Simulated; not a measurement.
# InSb: Mo on a In site, part 3 of 4

Aim: put Mo on a In site into a supercell of InSb (F-43m host), relax it, and see where its spin, its levels and any extra charge sit.

DFT PBE, scalar-relativistic, plane waves, PAW. The steps go on from the part before.

**5. Energy-resolved densities of the defect cell**

input.yaml reads:

```yaml
crystal:
  lattice:
    - [0.0, 9.7173, 9.7173]
    - [9.7173, 0.0, 9.7173]
    - [9.7173, 9.7173, 0.0]
  atoms:
    - { symbol: Mo, position: [-0.0001344133, 0.0004273072, 0.0001540458], spin: 1.11 }
    - { symbol: In, position: [-0.000657058, -0.0006008718, 0.3327895277], spin: 0.02 }
    - { symbol: In, position: [-0.0006058949, -0.0005417675, 0.6688388784], spin: 0.02 }
    - { symbol: In, position: [-0.000709604, 0.3329794274, -0.0006860727], spin: 0.02 }
    - { symbol: In, position: [0.000497769, 0.3332862837, 0.3331626399] }
    - { symbol: In, position: [-0.0007212964, 0.3328536101, 0.6686979342], spin: 0.02 }
    - { symbol: In, position: [-0.0006391816, 0.668967853, -0.0005887189], spin: 0.02 }
    - { symbol: In, position: [-0.0006954776, 0.6688853669, 0.3326118888], spin: 0.02 }
    - { symbol: In, position: [-0.000543122, 0.6669121598, 0.6669035865] }
    - { symbol: In, position: [0.3326749229, -0.0006462147, -0.0005784105], spin: 0.02 }
    - { symbol: In, position: [0.3331531164, 0.0001699355, 0.3333540959] }
    - { symbol: In, position: [0.3326752634, -0.000707239, 0.6687791858], spin: 0.02 }
    - { symbol: In, position: [0.3331640632, 0.3332186635, 0.0003651391] }
    - { symbol: In, position: [0.3331562466, 0.3331513115, 0.3331907295] }
    - { symbol: In, position: [0.3340123472, 0.3339521157, 0.6659896268] }
    - { symbol: In, position: [0.332612116, 0.6687584887, -0.0006231193], spin: 0.02 }
    - { symbol: In, position: [0.3339538714, 0.6659447055, 0.3339667802] }
    - { symbol: In, position: [0.3339254744, 0.6659945031, 0.6661513071] }
    - { symbol: In, position: [0.6686384732, -0.0005817645, -0.0006198953], spin: 0.02 }
    - { symbol: In, position: [0.6685934551, -0.0006231097, 0.3328120946], spin: 0.02 }
    - { symbol: In, position: [0.6669315896, -0.0008030029, 0.6670063926] }
    - { symbol: In, position: [0.6686065313, 0.3327494681, -0.0006258024], spin: 0.02 }
    - { symbol: In, position: [0.6661014298, 0.3339427452, 0.3339503264] }
    - { symbol: In, position: [0.666137137, 0.3339085861, 0.6660613819] }
    - { symbol: In, position: [0.66695271, 0.6669364688, -0.0006516409] }
    - { symbol: In, position: [0.6660885261, 0.6659886697, 0.3339779019] }
    - { symbol: In, position: [0.6669179426, 0.6669004233, 0.6668510205] }
    - { symbol: Sb, position: [0.0779828534, 0.0782890601, 0.0781211615], spin: -0.02 }
    - { symbol: Sb, position: [0.082512408, 0.0826414647, 0.4175950023] }
    - { symbol: Sb, position: [0.0779525477, 0.0781739324, 0.7662431606], spin: -0.02 }
    - { symbol: Sb, position: [0.0825284463, 0.4177363363, 0.0825201289] }
    - { symbol: Sb, position: [0.0825147425, 0.4176416833, 0.4174566381] }
    - { symbol: Sb, position: [0.0841941981, 0.41671486, 0.749613761], spin: 0.02 }
    - { symbol: Sb, position: [0.0779236551, 0.7665419972, 0.0779552068], spin: -0.02 }
    - { symbol: Sb, position: [0.0841264142, 0.7496859583, 0.4166746934], spin: 0.02 }
    - { symbol: Sb, position: [0.0841016015, 0.7497434539, 0.7497154415], spin: 0.02 }
    - { symbol: Sb, position: [0.4174035023, 0.0825597908, 0.0827043797] }
    - { symbol: Sb, position: [0.4173323077, 0.0824816497, 0.4175277011] }
    - { symbol: Sb, position: [0.4166703232, 0.0840862621, 0.749696501], spin: 0.02 }
    - { symbol: Sb, position: [0.4173486992, 0.417521294, 0.0825351573] }
    - { symbol: Sb, position: [0.4165997181, 0.4164268435, 0.4164907077], spin: 0.01 }
    - { symbol: Sb, position: [0.4166385913, 0.4164807038, 0.750301892], spin: 0.01 }
    - { symbol: Sb, position: [0.4166907763, 0.749633114, 0.0841197731], spin: 0.02 }
    - { symbol: Sb, position: [0.4166023643, 0.7500912187, 0.4166477728], spin: 0.01 }
    - { symbol: Sb, position: [0.4166565938, 0.7495831949, 0.7496709599], spin: 0.02 }
    - { symbol: Sb, position: [0.7659330383, 0.0781149495, 0.0781171963], spin: -0.02 }
    - { symbol: Sb, position: [0.749634853, 0.0840652489, 0.4167750471], spin: 0.02 }
    - { symbol: Sb, position: [0.7496919794, 0.0840268785, 0.7496910005], spin: 0.02 }
    - { symbol: Sb, position: [0.749600299, 0.4167255883, 0.0841055482], spin: 0.02 }
    - { symbol: Sb, position: [0.7504514154, 0.4164797308, 0.4165460398], spin: 0.01 }
    - { symbol: Sb, position: [0.7495949776, 0.4166781261, 0.7496681274], spin: 0.02 }
    - { symbol: Sb, position: [0.7496645243, 0.7497088789, 0.0841354883], spin: 0.02 }
    - { symbol: Sb, position: [0.7496083952, 0.749660027, 0.4166144532], spin: 0.02 }
    - { symbol: Sb, position: [0.7501279102, 0.749840735, 0.7500058533], spin: 0.01 }
magnetization:
  spin_polarized: true
basis:
  ecutwfc: 420
  fft_grid_basis: typed
kpoints:
  mp_grid: { grid: [1, 1, 1] }
hamiltonian:
  xc: pbe
  pseudopotentials: { kind: paw }
scf:
  occupations: { method: gaussian, width: 0.05 }
  n_extra_bands: 20
output:
  forces: true
  stress: false
  eigenvalues: true
  bader: false
  write_density: false
  volumetric_format: npy
  populations: true
  band_densities:
    - { e_range: [-0.25, 0.25] }
    - { e_range: [-1.2, 0.0] }
    - { e_range: [0.0, 1.2] }
    - { e_range: [-0.3, 0.03] }
    - { e_range: [0.3, 0.36] }
    - { e_range: [-0.9, -0.65] }
    - { e_range: [0.7, 0.85] }
  dos:
    e_range: [-30, 8]
    de: 0.02
    method: { smearing: { sigma: 0.03, scheme: gaussian } }
    projected: { site_lists: { In: [In], Mo: [Mo], Sb: [Sb] } }
checkpoint:
  read: start.run
  write: ck
  compress: false
  write_wavefunctions: false
  write_every: 100000
```

The run is started by

```console
$ dft run input.yaml --threads 8 --pin off --max-ram 16384MiB --backend cpu --events-out ev --progress --plain --runs-dir out
```

What it wrote, cut to the lines that bear on the results:

```text
Warning: the band count 399 (scf.n_extra_bands) hosts the net moment |M| = 1.5600 μB (N_el = 757) but caps the reachable moment at 2·n_bands − N_el = 41.0000 μB, below the 456 bands that the automatic rule leaves for it — a moment growing past the seed, or the majority channel's smearing [...]
Warning: checkpoint.read: spin seed differs: saved 47edf40b82cb…, current fe1398e4ded3…; the loaded state replaces the seed-built initial guess (but the starting_ns of a DFT+U solve that opens without the state's occupation matrices), so the run may converge into the producing seed's [...]
Warning: RAYON_NUM_THREADS=8 ignored (pool sized by the plan → 8); use --threads N
[...]
    52     Sb     14.9735     0.0344
    53     Sb     14.9811     0.0111
  spilling = 0.001465 (of n_electrons = 757.000000)
--- Band densities, each state counted as filled ---
  window                                       electrons  max residual (eV)  cut levels
  e_range: [-0.25, 0.25]             4.000000 + 4.000000             3.0e-6           0
  e_range: [-1.2, 0]               19.000000 + 20.000000             6.2e-6           0
  e_range: [0, 1.2]                11.000000 + 10.000000             6.6e-6           0
  e_range: [-0.3, 0.03]              6.000000 + 4.000000             6.2e-6           0
  e_range: [0.3, 0.36]               0.000000 + 2.000000             2.2e-6           0
  e_range: [-0.9, -0.65]           11.000000 + 13.000000             6.1e-6           0
  e_range: [0.7, 0.85]               7.000000 + 7.000000             6.6e-6           0
```

Run time: 93 s. Hardware: 8 threads of Arm Neoverse N1, shared host; peak memory 6.5 GiB.

A state near the Fermi level.

- The state is localised: about 55 % lies on the atoms within 3.2 Å of the site, which are 10 % of all atoms; mostly on the Mo atom at the site (40 %).
- Its character is Mo 4d (50 %), In 5p (20 %) and Sb 5p (20 %).
- The window holds 2 spin-orbitals, empty, all of one spin.
- The perfect supercell's gap is 0.0 eV at this level.

(Continued in part 4 of 4.)
